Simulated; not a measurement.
# SiO2: stress in a strained cell

Aim: deform SiO2 (equal xx and yy strain of -1 %) and compute stress, forces and field gradients with LAPW, PAW and all-electron datasets made for the crystal.

Method: DFT PBE, scalar-relativistic.

## 1. Starting point

Symmetry: I-42d, No. 122, tetragonal system. Conventional cell: a = 4.748 Å, b = 4.748 Å, c = 7.488 Å, α = 90.00°, β = 90.00°, γ = 90.00°. Si (site symmetry -4) has 4 O at 1.62 Å as nearest neighbours. O (site symmetry 2) is surrounded by 2 Si at 1.62 Å.

Coordinates:

```cif
data_structure
_symmetry_space_group_name_H-M 'P 1'
_symmetry_Int_Tables_number 1
_cell_length_a 5.0289
_cell_length_b 5.0289
_cell_length_c 5.0289
_cell_angle_alpha 123.661
_cell_angle_beta 123.661
_cell_angle_gamma 83.768
_cell_volume 84.41
loop_
_atom_site_label
_atom_site_type_symbol
_atom_site_fract_x
_atom_site_fract_y
_atom_site_fract_z
_atom_site_occupancy
Si1 Si 0.00000 0.00000 0.00000 1
Si2 Si 0.75000 0.25000 0.50000 1
O1 O 0.99838 0.62500 0.87338 1
O2 O 0.37500 0.24838 0.37338 1
O3 O 0.75162 0.12500 0.12662 1
O4 O 0.87500 0.00162 0.62662 1
```

Atoms are numbered in the order of the input: Si1, Si2, O3, O4, O5, O6.

## 2. The deformed structure

Space group I-42d before, I-42d after.

## 3. LAPW, all electrons

Input file input.yaml:

```yaml
crystal:
  lattice:
    - [-2.3503095, 2.3503095, 3.744]
    - [2.3503095, -2.3503095, 3.744]
    - [2.3503095, 2.3503095, -3.744]
  atoms:
    - { symbol: Si, position: [0.0, 0.0, 0.0] }
    - { symbol: Si, position: [0.75, 0.25, 0.5] }
    - { symbol: O, position: [0.99838, 0.625, 0.87338] }
    - { symbol: O, position: [0.375, 0.24838, 0.37338] }
    - { symbol: O, position: [0.75162, 0.125, 0.12662] }
    - { symbol: O, position: [0.875, 0.00162, 0.62662] }
kpoints:
  mp_grid: { grid: [7, 7, 7] }
  band_path:
    path:
      - [0.0, 0.0, 0.0]
      - [0.0, 0.0, 0.5]
      - [0.25, 0.25, 0.25]
      - [0.0, 0.5, 0.0]
      - [0.0, 0.0, 0.0]
      - [0.5, 0.5, -0.5]
      - [0.3485186474, 0.6514813526, -0.3485186474]
      - [-0.3485186474, 0.3485186474, 0.3485186474]
      - [0.0, 0.0, 0.0]
    npoints: 5
scf:
  occupations: { method: fermi_dirac, width: 0.03 }
hamiltonian:
  xc: pbe
  pseudopotentials: { kind: all_electron, lapw: { basis_error: 0.001 } }
output:
  forces: true
  stress: true
  eigenvalues: true
```

Started as:

```sh
$ dft run input.yaml --threads 2 --pin off --max-ram 6144MiB --backend cpu --events-out ev --progress --plain --runs-dir out
```

The program printed:

```text
LAPW: plane waves up to 12.077 Å⁻¹, error target 1.0e-3 eV per atom; small_component_spin mean_spin; O in spheres of 0.776 Å, 8 of its electrons in bands, Dirac shells []; Si in spheres of 0.834 Å, 12 of its electrons in bands, Dirac shells []
Engine: dft
Pseudopotentials: kind: all_electron
Pseudopotential: Si, LAPW, valence charge 12, Koelling and Harmon's equation, gaussian nucleus
Pseudopotential: O, LAPW, valence charge 8, Koelling and Harmon's equation, gaussian nucleus
Functional definition: PBE
  parameter kappa = 0.804
  parameter beta = 0.06672455060314922
  exchange = pbe_x(kappa = kappa, mu = beta*pi^2/3)
  correlation = pbe_c(beta = beta)
Crystal: 6 atoms, lattice volume = 82.727 Å³
Basis set: ecut = 555.7100127054603 eV, 2455 PW (Γ), exchange–correlation at level 2
Bands: 34, of which v1, the nominal top of the filled ones, is band 28 counted from 1 (27 counted from 0)
Symmetry: 8 space group operations
Space group: I-42d (ITA 122), of the structure as read, at distance tolerance 4.4e-5 Å
k-points: 40 of 343 (time reversal used)
Non-local potential: Si, projectors of the file, none
Non-local potential: O, projectors of the file, none
Initial density: superposition of atomic densities (chi_scale 0.1, normalization cell, long waves kept (reshape's long-wave potential 0.05 eV rms))
Initial wavefunctions: plane waves of lowest kinetic energy (no species holds an atomic orbital)
Functional: x = pbe(κ = 0.804, μ = 0.2195149727645171), c = pbe(β = 0.06672455060314922)
iter 1 solved again at ethr=2.56e-2 eV; its pass at ethr=1.00e-1 eV (dr2=1.43e1 eV) is discarded
SCF iter   1: F=—  HF=-23991.091652 eV  |F-HF|=—  |Δ(HF+E_count)|=         —  Δρ=1.37e-1  dr2=1.43e1  ethr=2.56e-2  ⟨swp⟩=2.0  Hψ=9682  notcnv=0
preconditioner: auto → Resta (q_TF=auto, 2.557 Å⁻¹)  ε∞=2.5  [insulator: Δε(μ)=8.215 eV  Ē_g=18.623 eV  σ=0.030 eV  W_gap=1.00  n_scr=22 (ndim 8)  ℏωp=23.1 eV  f_vac=0.207  D(μ)=0.00/eV (n_scr^D=0)  ε∞_Penn≈2.5]
iter 2 solved again at ethr=8.38e-4 eV; its pass at ethr=2.55e-2 eV (dr2=4.69e-1 eV) is discarded
SCF iter   2: F=—  HF=-23984.848550 eV  |F-HF|=—  |Δ(HF+E_count)|=    6.24e0  Δρ=3.09e-2  dr2=4.69e-1  ethr=8.38e-4  ⟨swp⟩=2.1  Hψ=7301  notcnv=0
SCF iter   3: F=—  HF=-23984.747039 eV  |F-HF|=—  |Δ(HF+E_count)|=         —  Δρ=2.21e-2  dr2=3.87e-1  ethr=8.37e-4  ⟨swp⟩=2.2  Hψ=4142  notcnv=0
the basis was enlarged: its passes take 1.3 MiB over the memory plan, 2 of 2 planned eigensolver slots
SCF iter   4: F=—  HF=-23984.745029 eV  |F-HF|=—  |Δ(HF+E_count)|=   2.01e-3  Δρ=4.31e-3  dr2=1.29e-2  ethr=6.92e-4  ⟨swp⟩=2.5  Hψ=4211  notcnv=0
SCF iter   5: F=—  HF=-23984.750685 eV  |F-HF|=—  |Δ(HF+E_count)|=   5.66e-3  Δρ=6.77e-4  dr2=4.89e-4  ethr=2.31e-5  ⟨swp⟩=3.0  Hψ=4241  notcnv=0
SCF iter   6: F=—  HF=-23984.751135 eV  |F-HF|=—  |Δ(HF+E_count)|=   4.50e-4  Δρ=1.26e-4  dr2=1.80e-5  ethr=8.72e-7  ⟨swp⟩=3.0  Hψ=4423  notcnv=0
SCF iter   7: F=—  HF=-23984.751141 eV  |F-HF|=—  |Δ(HF+E_count)|=   5.99e-6  Δρ=2.19e-5  dr2=3.83e-7  ethr=3.22e-8  ⟨swp⟩=3.0  Hψ=4316  notcnv=0
SCF iter   8: F=-23984.751142 eV  HF=-23984.751142 eV  |F-HF|=5.40e-8  |Δ(HF+E_count)|=   1.26e-6  Δρ=5.79e-6  dr2=2.91e-8  ethr=6.84e-10  ⟨swp⟩=3.0  Hψ=4372  notcnv=0
SCF 1 converged in 8 iterations: F = -23984.751142 eV  dr2 = 2.91e-8
NSCF: frozen V_eff on 41 k-points
SCF converged after 8 iterations
Free energy (F): -23984.751142 eV
Harris-Foulkes:  -23984.751142 eV  (|F-HF|=5.40e-8)
Internal energy: -23984.751142 eV  (E = F + TS)
E sigma→0 (E₀):  -23984.751142 eV
Fermi energy:    5.095367 eV
--- Per-component energies (eV) ---
  E_band       = -5707.210879
  E_kinetic    = 24025.750140
  E_xc         = -2077.639612
  E_electrostatic = -45932.861670  (all electrons and nuclei)
  E_smearing   = -0.000000  (= −TS)
  E_closure    = 0.000000  (closes the sum)
  E_atoms      = -23937.327779  (free atoms, spherical and without spin; not in F)
  Σ components = -23984.751142   (vs F -23984.751142, Δ=0.00e0)
  Basis errors (estimates in eV, not in F): energy 5.4e-4 per atom: plane waves 5.0e-4 (3.2e-4 summed), levels above the bands 1.4e-129, relativity 3.7e-8, radial functions 3.6e-5, core shells 1.1e-10; eigenvalues (radial functions only) 1.0e-5; not estimated: angular momenta, meshes, grids; target (lapw.basis_error) 1.0e-3; muffin-tin radii O 0.776 Å, Si 0.834 Å
--- Forces (eV/Å), atoms counted from 1 ---
  atom   1  Si     0.00000000    -0.00000000     0.00000000
  atom   2  Si     0.00000000    -0.00000000     0.00000000
  atom   3  O      0.00000000     0.40970476    -0.00000000
  atom   4  O      0.40970476     0.00000000     0.00000000
  atom   5  O      0.00000000    -0.40970476     0.00000000
  atom   6  O     -0.40970476    -0.00000000     0.00000000
  max |Σ_I F_I| component: 4.77e-18 eV/Å
--- Stress (GPa, compression-positive) ---
        7.907572      -0.000000      -0.000000
       -0.000000       7.907572       0.000000
       -0.000000       0.000000       5.511054
  P = ⅓ Tr σ = 7.1087 GPa (71.087 kbar)
--- Band table (eV; the first three rows and the last of 40) ---
  k-point 0: bands = ["-501.2133", "-501.2133", "-501.2133", "-501.2133", "-129.8555", "-129.8554", "-85.9186", "-85.9186", "-85.9176", "-85.9176", "-85.9022", "-85.9011", "-17.2186", "-15.0677", "-15.0194", "-15.0194", "-6.8607", "-3.3222", "-3.3222", "-3.0835", "-0.5247", "-0.1211", "0.5929", "0.5929", "0.6163", "0.9107", "1.9672", "1.9672", "8.1347", "10.7557", "13.4203", "13.4203", "13.6514", "13.8601"]
  k-point 1: bands = ["-501.2133", "-501.2133", "-501.2133", "-501.2133", "-129.8555", "-129.8554", "-85.9185", "-85.9185", "-85.9177", "-85.9177", "-85.9022", "-85.9011", "-17.1271", "-15.1591", "-15.0738", "-15.0347", "-6.6681", "-3.5358", "-3.2258", "-2.9413", "-0.6076", "-0.0316", "0.2910", "0.5266", "0.6094", "1.0437", "1.9254", "1.9340", "8.6184", "11.0869", "12.7693", "13.2844", "13.5636", "13.7033"]
  k-point 2: bands = ["-501.2133", "-501.2133", "-501.2133", "-501.2133", "-129.8555", "-129.8554", "-85.9184", "-85.9184", "-85.9178", "-85.9178", "-85.9020", "-85.9013", "-16.8641", "-15.5167", "-15.0950", "-15.0696", "-6.1464", "-3.9963", "-2.9798", "-2.7446", "-0.7809", "-0.1946", "0.1151", "0.2599", "0.7320", "1.2363", "1.8352", "1.8433", "9.7859", "11.8667", "12.2132", "12.7266", "13.4863", "13.8183"]
  k-point 39: bands = ["-501.2133", "-501.2133", "-501.2133", "-501.2133", "-129.8555", "-129.8554", "-85.9186", "-85.9185", "-85.9177", "-85.9176", "-85.9017", "-85.9016", "-16.3280", "-16.2325", "-15.0679", "-15.0507", "-4.9406", "-4.7234", "-2.7645", "-2.6980", "-0.6698", "-0.4006", "-0.1320", "0.2983", "0.4237", "0.6058", "1.7994", "1.8564", "11.2037", "11.2844", "11.6564", "11.8647", "14.1930", "14.3580"]
```

Run time: 60 s. Hardware: 2 threads of Intel Xeon Platinum 8488C (Sapphire Rapids), shared host; peak memory 0.74 GiB.

Read from it: pressure 7.11 GPa; gap 6.17 eV, direct at Γ; largest force 0.410 eV/Å.

## 4. Frozen-core PAW

Input file input.yaml:

```yaml
crystal:
  lattice:
    - [-2.3503095, 2.3503095, 3.744]
    - [2.3503095, -2.3503095, 3.744]
    - [2.3503095, 2.3503095, -3.744]
  atoms:
    - { symbol: Si, position: [0.0, 0.0, 0.0] }
    - { symbol: Si, position: [0.75, 0.25, 0.5] }
    - { symbol: O, position: [0.99838, 0.625, 0.87338] }
    - { symbol: O, position: [0.375, 0.24838, 0.37338] }
    - { symbol: O, position: [0.75162, 0.125, 0.12662] }
    - { symbol: O, position: [0.875, 0.00162, 0.62662] }
kpoints:
  mp_grid: { grid: [7, 7, 7] }
scf:
  occupations: { method: fermi_dirac, width: 0.03 }
hamiltonian:
  xc: pbe
  pseudopotentials: { kind: paw }
output:
  forces: true
  stress: true
  eigenvalues: true
  efg: { contact_densities: true }
```

Started as:

```sh
$ dft run input.yaml --threads 2 --pin off --max-ram 6144MiB --backend cpu --events-out ev --progress --plain --runs-dir out
```

The program printed:

```text
Engine: dft
Pseudopotentials: kind: paw
Pseudopotential: Si, paw, valence charge 4, recommended cutoff 420 eV (normal)
Pseudopotential: O, paw, valence charge 6, recommended cutoff 420 eV (normal)
Functional definition: PBE
  parameter kappa = 0.804
  parameter beta = 0.06672455060314922
  exchange = pbe_x(kappa = kappa, mu = beta*pi^2/3)
  correlation = pbe_c(beta = beta)
Crystal: 6 atoms, lattice volume = 82.727 Å³
Basis set: ecut = 420 eV, 1637 PW (Γ), exchange–correlation on 72×72×72 points (8 copies of the dense FFT grid, shifted against one another)
Bands: 22, of which v1, the nominal top of the filled ones, is band 16 counted from 1 (15 counted from 0)
Symmetry: 8 space group operations
Space group: I-42d (ITA 122), of the structure as read, at distance tolerance 4.4e-5 Å
k-points: 40 of 343 (time reversal used)
Non-local potential: Si, projectors of the file, l = 0: 2, l = 1: 2, l = 2: 2
Non-local potential: O, projectors of the file, l = 0: 2, l = 1: 2, l = 2: 1
PAW form: soft (Blöchl's): semilocal exchange-correlation on the pseudo side does not see the compensation charge
PAW one-centre angular grid: Si, 110 points (default); XC on 64 Gauss nodes
PAW one-centre angular grid: O, 110 points (default); XC on 64 Gauss nodes
Initial density: superposition of atomic densities (neutral atoms: chi_scale 0, normalization atom), corrected by the library's trained network
Initial wavefunctions: pseudopotential atomic-orbital guess
Functional: x = pbe(κ = 0.804, μ = 0.2195149727645171), c = pbe(β = 0.06672455060314922)
SCF iter   1: F=—  HF=-3548.058248 eV  |F-HF|=—  |Δ(HF+E_count)|=         —  Δρ=1.03e-3  dr2=2.39e-4  ethr=1.77e-3  ⟨swp⟩=7.0  Hψ=5213  notcnv=0
preconditioner: auto → none  [insulator: Δε(μ)=6.161 eV  Ē_g=16.890 eV  σ=0.030 eV  W_gap=1.00  n_scr=14 (ndim 8)  ℏωp=23.1 eV  f_vac=0.203  D(μ)=0.00/eV (n_scr^D=0)  ε∞_Penn≈2.9]
SCF iter   2: F=—  HF=-3548.060918 eV  |F-HF|=—  |Δ(HF+E_count)|=   2.67e-3  Δρ=5.99e-4  dr2=9.49e-5  ethr=7.47e-7  ⟨swp⟩=3.0  Hψ=2263  notcnv=0  defer=67
SCF iter   3: F=—  HF=-3548.061301 eV  |F-HF|=—  |Δ(HF+E_count)|=   3.82e-4  Δρ=2.45e-4  dr2=1.66e-5  ethr=2.97e-7  ⟨swp⟩=2.0  Hψ=1284  notcnv=0  defer=29
automatic band count: iteration 3 solves 21 bands in place of 22: the levels show a gap, and the empty bands left out lie too high to hold charge; the band table lists the bands solved (type scf.n_extra_bands for more)
SCF iter   4: F=—  HF=-3548.061394 eV  |F-HF|=—  |Δ(HF+E_count)|=   9.35e-5  Δρ=6.89e-5  dr2=2.36e-6  ethr=5.18e-8  ⟨swp⟩=2.0  Hψ=1444  notcnv=0  defer=29
SCF iter   5: F=—  HF=-3548.061394 eV  |F-HF|=—  |Δ(HF+E_count)|=   6.69e-7  Δρ=2.66e-5  dr2=2.50e-7  ethr=7.36e-9  ⟨swp⟩=2.0  Hψ=1284  notcnv=0  defer=29
SCF iter   6: F=-3548.061394 eV  HF=-3548.061394 eV  |F-HF|=3.64e-9  |Δ(HF+E_count)|=   2.53e-8  Δρ=2.12e-6  dr2=1.33e-9  ethr=3.13e-10  ⟨swp⟩=8.7  Hψ=3836  notcnv=0
SCF 1 converged in 6 iterations: F = -3548.061394 eV  dr2 = 1.33e-9
SCF converged after 6 iterations
Free energy (F): -3548.061394 eV
Harris-Foulkes:  -3548.061394 eV  (|F-HF|=3.64e-9)
Internal energy: -3548.061394 eV  (E = F + TS)
E sigma→0 (E₀):  -3548.061394 eV
Fermi energy:    4.464369 eV
--- Per-component energies (eV) ---
  E_band       = -167.230372
  E_kinetic    = 807.390664
  E_local      = -2188.696222  (includes V_loc(G=0)·N_el)
  E_nonlocal   = 241.239543
  E_hartree    = 800.761760
  E_xc         = -409.380734
  E_vxc        = -475.251307  (∫ρ·V_xc dr)
  E_paw        = -1662.741030  (= ΣΔE_a)
  E_vpaw       = -153.446707  (= ΣTr[D̂ρ^β])
  E_aug_tail   = 0.010461  (compensation charges beyond the density's cutoff)
  E_ewald      = -1136.645836
  E_smearing   = -0.000000  (= −TS)
  E_closure    = -0.000000  (closes the sum)
  Σ components = -3548.061394   (vs F -3548.061394, Δ=0.00e0)
--- Forces (eV/Å), atoms counted from 1 ---
  atom   1  Si     0.00000000    -0.00000000     0.00000000
  atom   2  Si    -0.00000000     0.00000000     0.00000000
  atom   3  O      0.00000000     0.41000459     0.00000000
  atom   4  O      0.41000459    -0.00000000     0.00000000
  atom   5  O     -0.00000000    -0.41000459     0.00000000
  atom   6  O     -0.41000459    -0.00000000     0.00000000
  max |Σ_I F_I| component: 5.55e-17 eV/Å
--- Stress (GPa, compression-positive) ---
        7.916114      -0.000000       0.000000
       -0.000000       7.916114       0.000000
        0.000000       0.000000       5.531742
  P = ⅓ Tr σ = 7.1213 GPa (71.213 kbar)
--- PAW observables at the nuclei: V_zz in 10²¹ V/m², potentials from the cell's mean, atoms counted from 1 ---
  atom   1  Si V_zz =    -0.738050   η = 0.0000   by run symmetry: allowed
            electrostatic potential = -1354.213411 V   contact ρ = 12801.634530 e/Å³
  atom   2  Si V_zz =    -0.738050   η = 0.0000   by run symmetry: allowed
            electrostatic potential = -1354.213411 V   contact ρ = 12801.634530 e/Å³
  atom   3  O  V_zz =    +8.651000   η = 0.3279   by run symmetry: allowed
            electrostatic potential = -618.376570 V   contact ρ = 2153.846049 e/Å³
  atom   4  O  V_zz =    +8.651000   η = 0.3279   by run symmetry: allowed
            electrostatic potential = -618.376570 V   contact ρ = 2153.846049 e/Å³
  atom   5  O  V_zz =    +8.651000   η = 0.3279   by run symmetry: allowed
            electrostatic potential = -618.376570 V   contact ρ = 2153.846049 e/Å³
  atom   6  O  V_zz =    +8.651000   η = 0.3279   by run symmetry: allowed
            electrostatic potential = -618.376570 V   contact ρ = 2153.846049 e/Å³
--- Band table (eV; the first three rows and the last of 40) ---
  k-point 0: bands = ["-17.8518", "-15.6990", "-15.6505", "-15.6505", "-7.4881", "-3.9503", "-3.9503", "-3.7114", "-1.1514", "-0.7486", "-0.0327", "-0.0327", "-0.0100", "0.2860", "1.3396", "1.3396", "7.4999", "10.1364", "12.8001", "12.8001", "13.0160"]
  k-point 1: bands = ["-17.7602", "-15.7903", "-15.7050", "-15.6658", "-7.2953", "-4.1636", "-3.8537", "-3.5691", "-1.2341", "-0.6588", "-0.3347", "-0.0996", "-0.0162", "0.4185", "1.2981", "1.3066", "7.9837", "10.4679", "12.1426", "12.6602", "12.9418"]
  k-point 2: bands = ["-17.4971", "-16.1484", "-15.7262", "-15.7006", "-6.7734", "-4.6237", "-3.6077", "-3.3724", "-1.4076", "-0.8207", "-0.5117", "-0.3670", "0.1055", "0.6105", "1.2083", "1.2163", "9.1513", "11.2488", "11.5879", "12.1010", "12.8657"]
  k-point 39: bands = ["-16.9605", "-16.8649", "-15.6989", "-15.6817", "-5.5673", "-5.3500", "-3.3927", "-3.3261", "-1.2968", "-1.0276", "-0.7587", "-0.3282", "-0.2031", "-0.0208", "1.1723", "1.2293", "10.5727", "10.6540", "11.0354", "11.2442", "13.5565"]
```

Wall time 2.8 s (2 threads of Intel Xeon Platinum 8488C (Sapphire Rapids), shared host); peak memory 0.39 GiB.

In short: pressure 7.12 GPa; gap on the k mesh 6.16 eV (an odd mesh misses the zone boundary); largest force 0.410 eV/Å; Vzz Si1 -0.74 (η = 0.00), O3 8.65 (η = 0.33) (10²¹ V/m²).

[end of part 1 of 2]
